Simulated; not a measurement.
# SiO₂ with one O vacancy: a line through an energy map

One line of a two-coordinate grid on SiO₂ with one O vacancy (17 atoms in the cell, cell charge +2): shift of O12 across the path, along a normal is varied, at path of O12 from its site (0) to the vacancy (1), 2.613 Å = 0.250.

Computed with an electronic-structure code (DFT LDA, scalar-relativistic, plane waves, PAW, unless a step's input says otherwise).

39 further runs of the same task are left out: 1 that didn't finish, 38 set aside as unsound or not needed.

**1. The system as given**

It takes space group P3_121 (No. 152, trigonal). Conventional cell: a = 4.867 Å, b = 4.867 Å, c = 5.365 Å, α = 90.00°, β = 90.00°, γ = 120.00°. Si (site symmetry 2) is surrounded by 4 O at 1.61 Å. Around O (site symmetry 1) lie 2 Si at 1.61 Å.

As a file:

```
CELL_PARAMETERS angstrom
4.86677 0.00000 0.00000
-2.43339 4.21475 0.00000
0.00000 0.00000 5.36515
ATOMIC_POSITIONS crystal
Si 0.46469 0.00000 0.33333
Si 0.00000 0.46469 0.66667
Si 0.53531 0.53531 0.00000
O 0.41113 0.27625 0.22132
O 0.72375 0.13488 0.55466
O 0.86512 0.58887 0.88799
O 0.27625 0.41113 0.77868
O 0.13488 0.72375 0.44534
O 0.58887 0.86512 0.11201
```

This cell was relaxed beforehand with the same method: volume 12.23 Å³/atom, gap on the mesh 5.83 eV.

**2. The scan**

Atoms count from 1 in the order of the input.

An atom moved over a plane that holds its own site and a neighbouring vacancy.

- path of O12 from its site (0) to the vacancy (1), 2.613 Å: 11 values from −0.125 to 1.125
- shift of O12 across the path, along a normal: 9 values from −0.500 to 0.500 Å

Nothing else is relaxed (all other atoms held at the sites of the perfect crystal). Points are written as (first, second).

**3. Point (0.250, −0.500 Å)**

The input, input.yaml:

```yaml
crystal:
  lattice:
    - [-2.4333868794, 4.2147497096, 0.0]
    - [0.0, 0.0, 5.3651521237]
    - [7.3001606382, 4.2147497096, 0.0]
  atoms:
    - { symbol: Si, position: [0.7676536602, 0.3333333333, 0.2323463398] }
    - { symbol: Si, position: [0.2676536602, 0.3333333333, 0.7323463398] }
    - { symbol: Si, position: [0.4646926795, 0.6666666667, 0.0] }
    - { symbol: Si, position: [0.9646926795, 0.6666666667, 0.5] }
    - { symbol: Si, position: [0.2676536602, 0.0, 0.2676536602] }
    - { symbol: Si, position: [0.7676536602, 0.0, 0.7676536602] }
    - { symbol: O, position: [0.070688496, 0.2213245393, 0.2055640003] }
    - { symbol: O, position: [0.570688496, 0.2213245393, 0.7055640003] }
    - { symbol: O, position: [0.7730017524, 0.5546578727, 0.3618737519] }
    - { symbol: O, position: [0.2730017524, 0.5546578727, 0.8618737519] }
    - { symbol: O, position: [0.6563097516, 0.887991206, 0.9325622479] }
    - { symbol: O, position: [0.1435476006, 0.8013459409, 0.1991879507] }
    - { symbol: O, position: [0.7730017524, 0.7786754607, 0.6381262481] }
    - { symbol: O, position: [0.6563097516, 0.4453421273, 0.0674377521] }
    - { symbol: O, position: [0.1563097516, 0.4453421273, 0.5674377521] }
    - { symbol: O, position: [0.570688496, 0.112008794, 0.2944359997] }
    - { symbol: O, position: [0.070688496, 0.112008794, 0.7944359997] }
total_charge: 2
basis:
  ecutwfc: 420
kpoints:
  mp_grid: { grid: [4, 4, 2] }
hamiltonian:
  xc: lda
  pseudopotentials: { kind: paw, paw: { folder: soft_1 } }
scf:
  occupations: { method: gaussian, width: 0.05 }
output:
  forces: true
  stress: true
  eigenvalues: true
```

Run with:

```bash
dft run input.yaml --threads 4 --pin off --max-ram 8192MiB --backend cpu --events-out ev --progress --plain --runs-dir out
```

The log of the run, cut to the lines that bear on the results:

```text
Warning: <dir> the record states the generating functional pbe (its physics header spells it `PBE`), which answers neither for hamiltonian.xc's functional nor for the lda family's — results may be inconsistent (PPs are generated against a specific XC)
[...]
Warning: RAYON_NUM_THREADS=4 ignored (pool sized by the plan → 4); use --threads N
[...]
Pseudopotentials: kind: paw
Pseudopotential: Si, paw, valence charge 4, recommended cutoff 420 eV (normal), <dir>
Pseudopotential: O, paw, valence charge 6, recommended cutoff 420 eV (normal), <dir>
Functional definition: SPW92
[...]
Crystal: 17 atoms, lattice volume = 220.103 Å³
Basis set: ecut = 420 eV, 4289 PW (Γ)
Bands: 61, of which v1, the nominal top of the filled ones, is band 44 counted from 1 (43 counted from 0)
Symmetry: 1 space group operations
Space group: P1 (ITA 1), of the structure as read, at distance tolerance 6.0e-5 Å
k-points: 20 of 32 (time reversal used)
[...]
SCF iter   1: F=—  HF=-9800.018689 eV  |F-HF|=—  |Δ(HF+E_count)|=         —  Δρ=1.73e-1  dr2=6.36e1  ethr=3.10e-3  ⟨swp⟩=6.2  Hψ=5667  notcnv=0  defer=130
[...]
SCF iter  10: F=-9780.131102 eV  HF=-9780.131102 eV  |F-HF|=1.16e-8  |Δ(HF+E_count)|=   2.85e-8  Δρ=2.75e-6  dr2=1.70e-8  ethr=1.14e-10  ⟨swp⟩=17.9  Hψ=6297  notcnv=0
[...]
SCF converged after 10 iterations
Free energy (F): -9780.131102 eV
[...]
E sigma→0 (E₀):  -9780.131102 eV
Fermi energy:    2.790910 eV
[...]
--- Forces (eV/Å), atoms counted from 1 ---
  atom   1  Si    -0.79496107     0.28188363     0.38838339
  atom   2  Si     0.92106669     1.30846929    -0.76027961
  atom   3  Si    -1.85028769    -0.47194861    -1.28587352
  atom   4  Si     2.25407869    -1.63495226    -3.79586602
  atom   5  Si     0.01357390     8.55732907    16.03124475
  atom   6  Si     0.58611010     0.31930172     1.85495753
  atom   7  O      0.89049599     0.68159583     1.12139543
  atom   8  O     -0.19698375    -0.20155095    -0.03839625
[...]
--- Stress (GPa, compression-positive) ---
       -2.149331       2.600933       2.051466
        2.600933       4.715046       7.394120
        2.051465       7.394119      14.685554
  P = ⅓ Tr σ = 5.7504 GPa (57.504 kbar)
--- Band table (eV; the first three rows and the last of 20) ---
[...]
```

Run time: 4.1 s. Hardware: 4 threads of Intel Xeon Platinum 8488C (Sapphire Rapids), shared host; peak memory 0.68 GiB.

**4. Point (0.250, −0.375 Å)**

input.yaml: that of step 3 with these lines changed.

```diff
@@ -17,3 +17,3 @@
     - { symbol: O, position: [0.6563097516, 0.887991206, 0.9325622479] }
-    - { symbol: O, position: [0.1435476006, 0.8013459409, 0.1991879507] }
+    - { symbol: O, position: [0.1686178885, 0.8025105549, 0.202324775] }
     - { symbol: O, position: [0.7730017524, 0.7786754607, 0.6381262481] }
```

Run with:

```bash
dft run input.yaml --threads 4 --pin off --max-ram 8192MiB --backend cpu --events-out ev --progress --plain --runs-dir out
```

The log of the run, cut to the lines that bear on the results:

```text
[...]
SCF converged after 9 iterations
Free energy (F): -9779.049955 eV
[...]
E sigma→0 (E₀):  -9779.049955 eV
Fermi energy:    2.761132 eV
[...]
--- Forces (eV/Å), atoms counted from 1 ---
  atom   1  Si    -0.74031089     0.13460481     0.23493079
  atom   2  Si     0.93680727     1.33265243    -0.75780762
  atom   3  Si    -1.67707820    -0.36531835    -1.25652470
  atom   4  Si     2.37945082    -1.62756642    -3.86165976
  atom   5  Si     2.16573406    12.82629644    24.51305903
  atom   6  Si     0.62774131     0.32593949     1.85828949
  atom   7  O      0.92949217     0.65459076     0.87697815
  atom   8  O     -0.20198191    -0.20548494    -0.03591924
[...]
--- Stress (GPa, compression-positive) ---
       -1.896374       3.513926       3.930996
        3.513924       6.449526      10.591535
        3.930995      10.591534      20.862937
  P = ⅓ Tr σ = 8.4720 GPa (84.720 kbar)
--- Band table (eV; the first three rows and the last of 20) ---
[...]
```

It took 4 s on 4 threads of Intel Xeon Platinum 8488C (Sapphire Rapids), shared host; peak memory 0.68 GiB.

**5. Grid point (0.250, −0.250 Å)**

input.yaml: that of step 4 with these lines changed.

```diff
@@ -17,3 +17,3 @@
     - { symbol: O, position: [0.6563097516, 0.887991206, 0.9325622479] }
-    - { symbol: O, position: [0.1686178885, 0.8025105549, 0.202324775] }
+    - { symbol: O, position: [0.1936881764, 0.803675169, 0.2054615994] }
     - { symbol: O, position: [0.7730017524, 0.7786754607, 0.6381262481] }
```

Run with:

```bash
dft run input.yaml --threads 4 --pin off --max-ram 8192MiB --backend cpu --events-out ev --progress --plain --runs-dir out
```

The log of the run, cut to the lines that bear on the results:

```text
Warning: <dir> the record states the generating functional pbe (its physics header spells it `PBE`), which answers neither for hamiltonian.xc's functional nor for the lda family's — results may be inconsistent (PPs are generated against a specific XC)
[...]
Warning: RAYON_NUM_THREADS=4 ignored (pool sized by the plan → 4); use --threads N
[...]
[... 4 set-up lines as earlier in the session ...]
[...]
Crystal: 17 atoms, lattice volume = 220.103 Å³
Basis set: ecut = 420 eV, 4289 PW (Γ)
Bands: 61, of which v1, the nominal top of the filled ones, is band 44 counted from 1 (43 counted from 0)
[... 2 set-up lines as earlier in the session ...]
k-points: 20 of 32 (time reversal used)
[...]
SCF iter   1: F=—  HF=-9798.723265 eV  |F-HF|=—  |Δ(HF+E_count)|=         —  Δρ=1.80e-1  dr2=6.66e1  ethr=3.10e-3  ⟨swp⟩=5.7  Hψ=5746  notcnv=0  defer=111
[...]
SCF iter   9: F=-9777.518083 eV  HF=-9777.518083 eV  |F-HF|=2.47e-8  |Δ(HF+E_count)|=   1.32e-7  Δρ=6.37e-6  dr2=8.16e-8  ethr=1.14e-10  ⟨swp⟩=16.1  Hψ=6491  notcnv=0
[...]
SCF converged after 9 iterations
Free energy (F): -9777.518083 eV
[...]
E sigma→0 (E₀):  -9777.518083 eV
Fermi energy:    2.731383 eV
[...]
--- Forces (eV/Å), atoms counted from 1 ---
  atom   1  Si    -0.66625062    -0.04292090     0.08950394
  atom   2  Si     0.95144727     1.35875499    -0.75307483
  atom   3  Si    -1.47758810    -0.25059057    -1.22375987
  atom   4  Si     2.50729593    -1.61434970    -3.91009362
  atom   5  Si     5.47660663    16.35330682    34.90373455
  atom   6  Si     0.66627639     0.32923261     1.85959112
  atom   7  O      0.94553185     0.64762986     0.58321673
  atom   8  O     -0.20681062    -0.20903092    -0.03400064
[...]
--- Stress (GPa, compression-positive) ---
       -1.246542       4.473497       6.636242
        4.473496       7.161923      13.223125
        6.636242      13.223124      28.454885
  P = ⅓ Tr σ = 11.4568 GPa (114.568 kbar)
--- Band table (eV; the first three rows and the last of 20) ---
[...]
```

Wall time 4.2 s (4 threads of Intel Xeon Platinum 8488C (Sapphire Rapids), shared host); peak memory 0.68 GiB.

**6. Grid point (0.250, −0.125 Å)**

input.yaml: that of step 5 with these lines changed.

```diff
@@ -17,3 +17,3 @@
     - { symbol: O, position: [0.6563097516, 0.887991206, 0.9325622479] }
-    - { symbol: O, position: [0.1936881764, 0.803675169, 0.2054615994] }
+    - { symbol: O, position: [0.2187584643, 0.804839783, 0.2085984237] }
     - { symbol: O, position: [0.7730017524, 0.7786754607, 0.6381262481] }
@@ -37 +37,5 @@
   eigenvalues: true
+  write_density: true
+  write_potential: true
+  elf: true
+  volumetric_format: npy
```

Run with:

```bash
dft run input.yaml --threads 4 --pin off --max-ram 8192MiB --backend cpu --events-out ev --progress --plain --runs-dir out
```

The log of the run, cut to the lines that bear on the results:

```text
[...]
SCF converged after 9 iterations
Free energy (F): -9775.713201 eV
[...]
E sigma→0 (E₀):  -9775.713201 eV
Fermi energy:    2.704881 eV
[...]
--- Forces (eV/Å), atoms counted from 1 ---
  atom   1  Si    -0.57141253    -0.25843539    -0.04021839
  atom   2  Si     0.96141186     1.38186896    -0.74911158
  atom   3  Si    -1.26426209    -0.10397151    -1.18688629
  atom   4  Si     2.62974198    -1.58897080    -3.93512139
  atom   5  Si     9.90953748    18.10646505    46.28523186
  atom   6  Si     0.70118328     0.32901539     1.85706642
  atom   7  O      0.93220734     0.66166942     0.24823663
  atom   8  O     -0.21082949    -0.21256473    -0.03129820
[...]
--- Stress (GPa, compression-positive) ---
       -0.111957       5.155277      10.129132
        5.155277       6.709451      14.500600
       10.129135      14.500600      36.771784
  P = ⅓ Tr σ = 14.4564 GPa (144.564 kbar)
--- Band table (eV; the first three rows and the last of 20) ---
[...]
```

Wall time 5.2 s (4 threads of Intel Xeon Platinum 8488C (Sapphire Rapids), shared host); peak memory 0.71 GiB.

Density in a lattice plane of the grid's cell (edges 5.37 and 8.43 Å, at 0.768 of the third edge), which holds Si and O.

Ten even steps from ' ' (0.01 e/Å³) to '@' (7.97 e/Å³):
```
                          ..::::
                          ..::..
                                
                                
                                
                      ..::--..  
                      --@@%%--..
                      ::**++::  
                        ....    
                                
                ......          
              ..==**--..        
              ::##@@++..        
              ..::--..          
                                
                                
              ..                
            ..::..              
            ..::..              
                                
```
Columns run along the first of these edges and rows up along the second, over one cell in 16 and 20 even steps from the bottom left corner. Atoms in the plane (fractional): Si at (0.33, 0.23), Si at (0.00, 0.77), O at (0.55, 0.36), O at (0.78, 0.64).

ELF in the same plane.

Ten even steps from '0' (0.00) to '9' (0.85):
```
8510015652027999
8410000000037999
5211000000014788
2122210000001222
3135442000356652
1256653002799997
3135541004995598
2012210003897797
1000000001479985
0000000244223442
0000003799852100
1231016987985100
4554227964896101
5665315999985002
3444222466641001
1122112321000000
0011147985200000
0000279998510000
3000379998401466
8400269996115899
```
Columns run along the first of these edges and rows up along the second, over one cell in 16 and 20 even steps from the bottom left corner. Atoms in the plane (fractional): Si at (0.33, 0.23), Si at (0.00, 0.77), O at (0.55, 0.36), O at (0.78, 0.64).

Both are smooth fields of the valence electrons: close to the nuclei they are not physical.

Maxima of ELF outside the ion cores: 0.89 beside O, off the lines to its neighbours, 0.6 Å from O; 0.87 on the O–Si line, 0.7 Å from O; 0.68 beside Si, off the lines to its neighbours, 1.0 Å from Si.

[end of part 1 of 2]
